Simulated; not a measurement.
# W3O: a stacking-fault curve

Aim: for W3O, slide the crystal rigidly across a (1 0 0) plane.

Program: an electronic-structure code. Level of theory: DFT PBE, scalar-relativistic, plane waves, PAW. These are calculated values, not measurements.

4 further runs of the same task are left out: 4 set aside as unsound or not needed.

## 1. The starting structure

It takes space group Pm-3n (No. 223, cubic). Conventional cell: a = 4.885 Å, b = 4.885 Å, c = 4.885 Å, α = 90.00°, β = 90.00°, γ = 90.00°. Around W (site symmetry -4m2) lie 2 W at 2.44 Å and 4 O at 2.73 Å. O (site symmetry m-3) is surrounded by 12 W at 2.73 Å.

Coordinates:

```
W O
1.0
     0.00000   -4.88450    0.00000
     0.00000    0.00000   -4.88450
     9.76901    0.00000    0.00000
W O
12 4
Direct
  0.25000 0.00000 0.25000
  0.25000 0.00000 0.75000
  0.50000 0.25000 0.50000
  0.50000 0.25000 0.00000
  0.00000 0.50000 0.12500
  0.00000 0.50000 0.62500
  0.75000 0.00000 0.25000
  0.75000 0.00000 0.75000
  0.50000 0.75000 0.50000
  0.50000 0.75000 0.00000
  0.00000 0.50000 0.37500
  0.00000 0.50000 0.87500
  0.50000 0.50000 0.25000
  0.50000 0.50000 0.75000
  0.00000 0.00000 0.00000
  0.00000 0.00000 0.50000
```

It goes back to an entry of the Materials Project, which need not be the stable form.

It is built from the cell relaxed beforehand with the same method (14.57 Å³/atom).

## 2. The reference cell

The cell is repeated 2 times, 16 atoms in all. The reference gives a free energy of -126864.0435 eV, pressure -0.01 GPa, largest force 0.000 eV/Å and gap on the mesh none (metal). It was computed beforehand with the settings of the runs below.

## 3. Setting up a stacking-fault curve

The cut lies on the cell's a–b face, a (1 0 0) plane of area 23.86 Å², between layers 1.22 Å apart (O, W below, W above); the cell is 9.8 Å thick. Vector c is tilted by f times 1·a + 0·b (length 4.885 Å) with the atoms' Cartesian places fixed: one unrelaxed fault per cell.

## 4. f = 0.200

Input file input.yaml:

```yaml
crystal:
  lattice:
    - [0.0, -4.8845028678, 0.0]
    - [0.0, 0.0, -4.8845028678]
    - [9.7690057356, -0.9769005736, 0.0]
  atoms:
    - { symbol: W, position: [0.2125, 1.0, 0.1875] }
    - { symbol: W, position: [0.1125, 1.0, 0.6875] }
    - { symbol: W, position: [0.4125, 0.25, 0.4375] }
    - { symbol: W, position: [0.3125, 0.25, 0.9375] }
    - { symbol: W, position: [0.9875, 0.5, 0.0625] }
    - { symbol: W, position: [0.8875, 0.5, 0.5625] }
    - { symbol: W, position: [0.7125, 1.0, 0.1875] }
    - { symbol: W, position: [0.6125, 1.0, 0.6875] }
    - { symbol: W, position: [0.4125, 0.75, 0.4375] }
    - { symbol: W, position: [0.3125, 0.75, 0.9375] }
    - { symbol: W, position: [0.9375, 0.5, 0.3125] }
    - { symbol: W, position: [0.8375, 0.5, 0.8125] }
    - { symbol: O, position: [0.4625, 0.5, 0.1875] }
    - { symbol: O, position: [0.3625, 0.5, 0.6875] }
    - { symbol: O, position: [-0.1875, 0.0, 0.9375] }
    - { symbol: O, position: [-0.0875, 0.0, 0.4375] }
basis:
  ecutwfc: 420
kpoints:
  mp_grid: { grid: [8, 8, 4] }
hamiltonian:
  xc: pbe
scf:
  occupations: { method: gaussian, width: 0.15 }
output:
  forces: true
  stress: true
  eigenvalues: true
  write_density: true
  write_potential: true
  elf: true
  volumetric_format: npy
```

Run with:

```bash
$ dft run input.yaml --threads 2 --pin off --max-ram 5120MiB --backend cpu --events-out ev --progress --plain --runs-dir out
```

The program printed:

```text
Warning: RAYON_NUM_THREADS=2 ignored (pool sized by the plan → 2); use --threads N
Engine: dft, aarch64-unknown-linux-gnu
Pseudopotentials: kind: paw
Pseudopotential: W, paw, valence charge 14, recommended cutoff 420 eV (normal), W.paw
Pseudopotential: O, paw, valence charge 6, recommended cutoff 420 eV (normal), O.paw
Functional definition: PBE
  parameter kappa = 0.804
  parameter beta = 0.06672455060314922
  exchange = pbe_x(kappa = kappa, mu = beta*pi^2/3)
  correlation = pbe_c(beta = beta)
Crystal: 16 atoms, lattice volume = 233.073 Å³
Basis set: ecut = 420 eV, 4555 PW (Γ), exchange–correlation on 72×72×144 points (8 copies of the dense FFT grid, shifted against one another)
Bands: 116, of which v1, the nominal top of the filled ones, is band 96 counted from 1 (95 counted from 0)
Symmetry: 2 space group operations
Space group: Pm (ITA 6), of the structure as read, at distance tolerance 6.2e-5 Å
k-points: 90 of 256 (time reversal used)
Non-local potential: W, projectors of the file, l = 0: 3, l = 1: 2, l = 2: 2, l = 3: 1
Non-local potential: O, projectors of the file, l = 0: 2, l = 1: 2, l = 2: 1
PAW form: soft (Blöchl's): semilocal exchange-correlation on the pseudo side does not see the compensation charge
PAW one-centre angular grid: W, 590 points (default); XC on 64 Gauss nodes
PAW one-centre angular grid: O, 110 points (default); XC on 64 Gauss nodes
Initial density: superposition of atomic densities (neutral atoms: chi_scale 0, normalization atom), corrected by the library's trained network
Initial wavefunctions: pseudopotential atomic-orbital guess
Functional: x = pbe(κ = 0.804, μ = 0.2195149727645171), c = pbe(β = 0.06672455060314922)
SCF iter   1: F=—  HF=-126861.620375 eV  |F-HF|=—  |Δ(HF+E_count)|=         —  Δρ=1.45e-2  dr2=1.14e0  ethr=1.77e-3  ⟨swp⟩=4.5  Hψ=38801  notcnv=0
preconditioner: auto → Kerker (q_TF=auto, 2.642 Å⁻¹)  [metal: Δε(μ)=0.005 eV  Ē_g=6.243 eV  σ=0.150 eV  W_gap=0.02  n_scr=66 (ndim 8)  ℏωp=23.8 eV  f_vac=0.000  D(μ)=12.77/eV (n_scr^D=130)]
SCF iter   2: F=—  HF=-126861.550916 eV  |F-HF|=—  |Δ(HF+E_count)|=   6.95e-2  Δρ=7.46e-3  dr2=3.34e-1  ethr=5.96e-4  ⟨swp⟩=1.0  Hψ=12060  notcnv=0
SCF iter   3: F=—  HF=-126861.525396 eV  |F-HF|=—  |Δ(HF+E_count)|=   2.55e-2  Δρ=1.11e-3  dr2=3.65e-3  ethr=1.74e-4  ⟨swp⟩=1.7  Hψ=9803  notcnv=0
SCF iter   4: F=—  HF=-126861.525350 eV  |F-HF|=—  |Δ(HF+E_count)|=   4.61e-5  Δρ=2.62e-4  dr2=2.36e-4  ethr=1.90e-6  ⟨swp⟩=2.0  Hψ=13741  notcnv=0
SCF iter   5: F=—  HF=-126861.525315 eV  |F-HF|=—  |Δ(HF+E_count)|=   3.51e-5  Δρ=6.23e-5  dr2=1.41e-5  ethr=1.23e-7  ⟨swp⟩=2.0  Hψ=13993  notcnv=0
SCF iter   6: F=—  HF=-126861.525698 eV  |F-HF|=—  |Δ(HF+E_count)|=   3.84e-4  Δρ=1.82e-5  dr2=1.18e-6  ethr=7.32e-9  ⟨swp⟩=2.0  Hψ=14458  notcnv=0
SCF iter   7: F=-126861.525698 eV  HF=-126861.525698 eV  |F-HF|=3.95e-8  |Δ(HF+E_count)|=   7.75e-8  Δρ=3.80e-6  dr2=6.71e-8  ethr=5.21e-11  ⟨swp⟩=14.5  Hψ=74599  notcnv=0
SCF 1 converged in 7 iterations: F = -126861.525698 eV  dr2 = 6.71e-8
SCF converged after 7 iterations
Free energy (F): -126861.525698 eV
Harris-Foulkes:  -126861.525698 eV  (|F-HF|=3.95e-8)
Internal energy: -126861.376881 eV  (E = F + TS)
E sigma→0 (E₀):  -126861.451290 eV
Entropy (-TS):   -0.148817 eV (-9.301 meV/atom)
Fermi energy:    19.279534 eV
--- Per-component energies (eV) ---
  E_band       = -1278.635433
  E_kinetic    = 6090.093017
  E_local      = -9391.227118  (includes V_loc(G=0)·N_el)
  E_nonlocal   = 224.844109
  E_hartree    = 3333.777587
  E_xc         = -3487.960640
  E_vxc        = -3228.970579  (∫ρ·V_xc dr)
  E_paw        = -103381.581536  (= ΣΔE_a)
  E_vpaw       = -1640.935001  (= ΣTr[D̂ρ^β])
  E_aug_tail   = 0.008054  (compensation charges beyond the density's cutoff)
  E_ewald      = -20249.330355
  E_smearing   = -0.148817  (= −TS)
  E_closure    = 0.000000  (closes the sum)
  Σ components = -126861.525698   (vs F -126861.525698, Δ=0.00e0)
--- Forces (eV/Å), atoms counted from 1 ---
  atom   1  W      1.23837100     0.72545449     0.00000000
  atom   2  W      0.12437416     0.17990726     0.00000000
  atom   3  W     -0.14545585    -0.33253776    -0.05870955
  atom   4  W     -4.12042487    -3.86013799     2.37853841
  atom   5  W      3.84795617     7.74783900     0.00000000
  atom   6  W     -0.11976825    -0.09904904     0.00000000
  atom   7  W     -0.11017914    -0.21927760     0.00000000
  atom   8  W     -0.10060618    -0.38226343     0.00000000
  atom   9  W     -0.14545585    -0.33253776     0.05870955
  atom  10  W     -4.12042487    -3.86013799    -2.37853841
  atom  11  W      1.26975885     0.47222744     0.00000000
  atom  12  W      1.15503217     0.00424881     0.00000000
  atom  13  O      0.58778448    -0.62088874     0.00000000
  atom  14  O      0.04246335    -0.08813675     0.00000000
  atom  15  O      0.41651188     0.87588369     0.00000000
  atom  16  O      0.18011535    -0.21058876     0.00000000
  max |Σ_I F_I| component: 5.24e-5 eV/Å
--- Stress (GPa, compression-positive) ---
        6.897009       6.075942       0.000000
        6.075942       8.849576       0.000000
        0.000000       0.000000       6.710504
  P = ⅓ Tr σ = 7.4857 GPa (74.857 kbar)
--- Band table (eV; the first three rows and the last of 90) ---
  k-point 0: bands = ["-54.9133", "-54.8762", "-54.8659", "-54.8582", "-54.7387", "-54.7238", "-54.6678", "-54.6531", "-54.6375", "-54.4579", "-54.3918", "-54.2264", "-20.7291", "-20.3132", "-20.2708", "-20.1923", "-20.0158", "-19.6308", "-19.5892", "-19.3994", "-19.3960", "-19.3511", "-19.1986", "-19.1928", "-19.1443", "-19.1156", "-19.0079", "-18.9949", "-18.9908", "-18.9200", "-18.9010", "-18.8962", "-18.8618", "-18.8347", "-18.8287", "-18.8081", "-18.8040", "-18.7780", "-18.7442", "-18.6026", "-18.5518", "-18.1031", "-18.0408", "-17.9592", "-17.9377", "-17.8435", "-17.7012", "-17.6579", "0.4485", "0.5478", "0.7028", "0.8237", "12.0796", "12.1367", "12.2401", "12.9890", "13.2795", "13.3203", "13.3569", "13.4556", "13.4959", "13.6009", "13.7105", "13.8027", "13.9164", "13.9664", "14.1264", "14.6406", "14.7876", "15.0158", "15.2405", "15.2785", "15.3439", "15.4010", "15.4960", "15.5153", "16.0333", "16.0567", "16.3911", "16.7206", "16.7771", "16.9724", "16.9770", "17.3101", "17.4282", "17.4746", "17.6800", "17.7223", "17.9828", "18.3912", "18.4709", "18.7548", "19.0256", "19.1765", "19.4004", "19.5655", "19.6401", "19.8325", "20.1960", "20.2863", "20.5494", "20.8590", "20.9002", "20.9660", "21.1293", "21.3124", "21.3493", "21.3819", "21.6636", "21.6865", "21.8358", "21.8602", "22.1967", "22.2997", "22.3478", "22.6725"]
  k-point 1: bands = ["-54.9125", "-54.8769", "-54.8655", "-54.8582", "-54.7498", "-54.7095", "-54.6716", "-54.6531", "-54.6375", "-54.4579", "-54.3918", "-54.2265", "-20.7264", "-20.3138", "-20.2651", "-20.1904", "-19.9952", "-19.6374", "-19.5893", "-19.3993", "-19.3985", "-19.3816", "-19.2939", "-19.1997", "-19.1723", "-19.0916", "-19.0087", "-18.9917", "-18.9817", "-18.9208", "-18.9030", "-18.8813", "-18.8598", "-18.8315", "-18.8306", "-18.8084", "-18.7975", "-18.7780", "-18.6036", "-18.6022", "-18.5437", "-18.1542", "-18.0409", "-17.9591", "-17.9378", "-17.8437", "-17.7166", "-17.6579", "0.4551", "0.5432", "0.7007", "0.8237", "11.9101", "12.0827", "12.5419", "13.0067", "13.2877", "13.2904", "13.3755", "13.5144", "13.5179", "13.6228", "13.6780", "13.7925", "13.9198", "13.9345", "14.3448", "14.4756", "14.7325", "14.9835", "15.1226", "15.2871", "15.2882", "15.3447", "15.4600", "15.4704", "15.9499", "16.0912", "16.6032", "16.7030", "16.9163", "16.9939", "17.1185", "17.2090", "17.3152", "17.4181", "17.6044", "17.7292", "17.9150", "18.1649", "18.5691", "18.8308", "19.0653", "19.2387", "19.3376", "19.6132", "19.6952", "19.8292", "20.2885", "20.3604", "20.4697", "20.8129", "20.8760", "20.9930", "21.2521", "21.2580", "21.3626", "21.3821", "21.6182", "21.7261", "21.9151", "21.9271", "22.0447", "22.3343", "22.3625", "22.6931"]
  k-point 2: bands = ["-54.9117", "-54.8775", "-54.8651", "-54.8582", "-54.7562", "-54.6977", "-54.6775", "-54.6531", "-54.6375", "-54.4579", "-54.3918", "-54.2265", "-20.7238", "-20.3143", "-20.2599", "-20.1886", "-19.9668", "-19.6524", "-19.5894", "-19.4614", "-19.3976", "-19.3949", "-19.3033", "-19.2008", "-19.1973", "-19.0849", "-19.0096", "-18.9918", "-18.9671", "-18.9215", "-18.9046", "-18.8804", "-18.8583", "-18.8330", "-18.8281", "-18.8089", "-18.7967", "-18.7780", "-18.6046", "-18.5594", "-18.3832", "-18.2759", "-18.0409", "-17.9591", "-17.9379", "-17.8440", "-17.7312", "-17.6579", "0.4626", "0.5377", "0.6986", "0.8237", "11.8778", "11.9713", "12.8558", "13.0925", "13.1314", "13.3021", "13.3308", "13.5369", "13.5418", "13.6368", "13.6492", "13.9191", "13.9223", "14.0434", "14.1919", "14.4741", "14.7488", "14.8123", "14.9863", "15.2603", "15.3066", "15.3197", "15.4013", "15.5407", "15.9016", "16.1525", "16.6196", "16.6503", "16.9641", "17.1133", "17.1663", "17.2129", "17.3922", "17.3979", "17.5436", "17.6453", "17.7369", "18.1188", "18.5863", "18.8983", "19.0419", "19.2890", "19.3030", "19.5895", "19.7056", "19.9523", "20.3343", "20.3777", "20.6036", "20.6630", "20.9109", "21.0157", "21.1942", "21.3344", "21.3653", "21.3798", "21.7097", "21.7503", "21.8091", "21.9077", "22.0905", "22.2373", "22.2443", "22.6619"]
  k-point 89: bands = ["-54.8905", "-54.8375", "-54.7739", "-54.7681", "-54.7602", "-54.7427", "-54.7394", "-54.6875", "-54.6158", "-54.5231", "-54.4788", "-54.2008", "-20.3174", "-19.9867", "-19.6985", "-19.5041", "-19.3298", "-19.3158", "-19.2677", "-19.2544", "-19.2363", "-19.2301", "-19.2145", "-19.1623", "-19.1518", "-19.1253", "-19.0841", "-19.0536", "-19.0354", "-19.0289", "-18.9728", "-18.9670", "-18.9419", "-18.9376", "-18.9268", "-18.8793", "-18.8767", "-18.8483", "-18.8226", "-18.8076", "-18.8040", "-18.7572", "-18.6836", "-18.4969", "-18.3816", "-18.2588", "-17.9578", "-17.5844", "0.5800", "0.5982", "0.7926", "0.8661", "12.3327", "12.5426", "12.6183", "12.8076", "13.5734", "13.5964", "13.6877", "13.7131", "13.8055", "13.8391", "13.9360", "14.0794", "14.8465", "15.0258", "15.1874", "15.3349", "15.3617", "15.7474", "15.7623", "15.9668", "15.9915", "16.4618", "16.4859", "16.5882", "16.7386", "16.7928", "17.0776", "17.0875", "17.3056", "17.4385", "17.5018", "17.7441", "17.7674", "17.9900", "18.0309", "18.0531", "18.1209", "18.3822", "18.4621", "18.4933", "18.7207", "18.8669", "18.9207", "18.9389", "18.9457", "19.1266", "19.2166", "19.3445", "19.3882", "19.5121", "19.8081", "19.8716", "19.9769", "20.0904", "20.1507", "20.1822", "20.4261", "20.4446", "20.9614", "21.0467", "21.2983", "21.5497", "21.5730", "21.6980"]
```

Wall time 3.3 min (2 threads of Arm Neoverse V2, shared host); peak memory 1.7 GiB.

Density in a lattice plane of the grid's cell (edges 4.88 and 9.82 Å, at 0.000 of the third edge), which holds W and O.

Ten even steps from ' ' (0.17 e/Å³) to '@' (7.05 e/Å³):
```
                ..##@@--
                  ==**::
                        
                        
::==--..    ::==--..    
****##==  ..++**##==  ..
--##**--    --****--    
  ....        ....      
                        
                    ..::
==                  ++@@
--                  --**
                        
                        
  ..====..    ::====..  
  ==****++....==****++..
  ::****==    --**##==  
    ....        ....    
                        
                  ..::  
```
Columns run along the first of these edges and rows up along the second, over one cell in 12 and 20 even steps from the bottom left corner. Atoms in the plane (fractional): W at (0.21, 0.19), W at (0.11, 0.69), W at (0.71, 0.19), W at (0.61, 0.69), O at (0.81, 0.94), O at (0.91, 0.44).

ELF in the same plane.

Ten even steps from ' ' (0.09) to '@' (0.82):
```
++  ::----::..::@@##++@@
==..----::::::..##@@%%@@
  ..++++====--....++**==
    ::==**==..      ..  
**%%**--==::++####----::
%%  --##--==%%  --##====
##******----**++####----
  --==..--==..--==......
    ::==++**++--..  ..::
%%::::========--..==@@@@
@@**..::------::..##@@++
@@**..----------..++@@@@
++....--++++++==::..--**
      ..--++==::      ..
::==%%##==--::==####==::
--%%::..%%====%%::..%%--
--**##++##--==******##--
--..--==::--==..--==....
..::==++++++==....::::  
  ..--++====::..**@@@@##
```
Columns run along the first of these edges and rows up along the second, over one cell in 12 and 20 even steps from the bottom left corner. Atoms in the plane (fractional): W at (0.21, 0.19), W at (0.11, 0.69), W at (0.71, 0.19), W at (0.61, 0.69), O at (0.81, 0.94), O at (0.91, 0.44).

Both are smooth fields of the valence electrons: close to the nuclei they are not physical.

Outside the cores ELF peaks at 0.83 in the shell around O, 0.5 Å from O; 0.62 between the atoms, 1.6 Å from W.

(Part 1 of 2 ends here.)
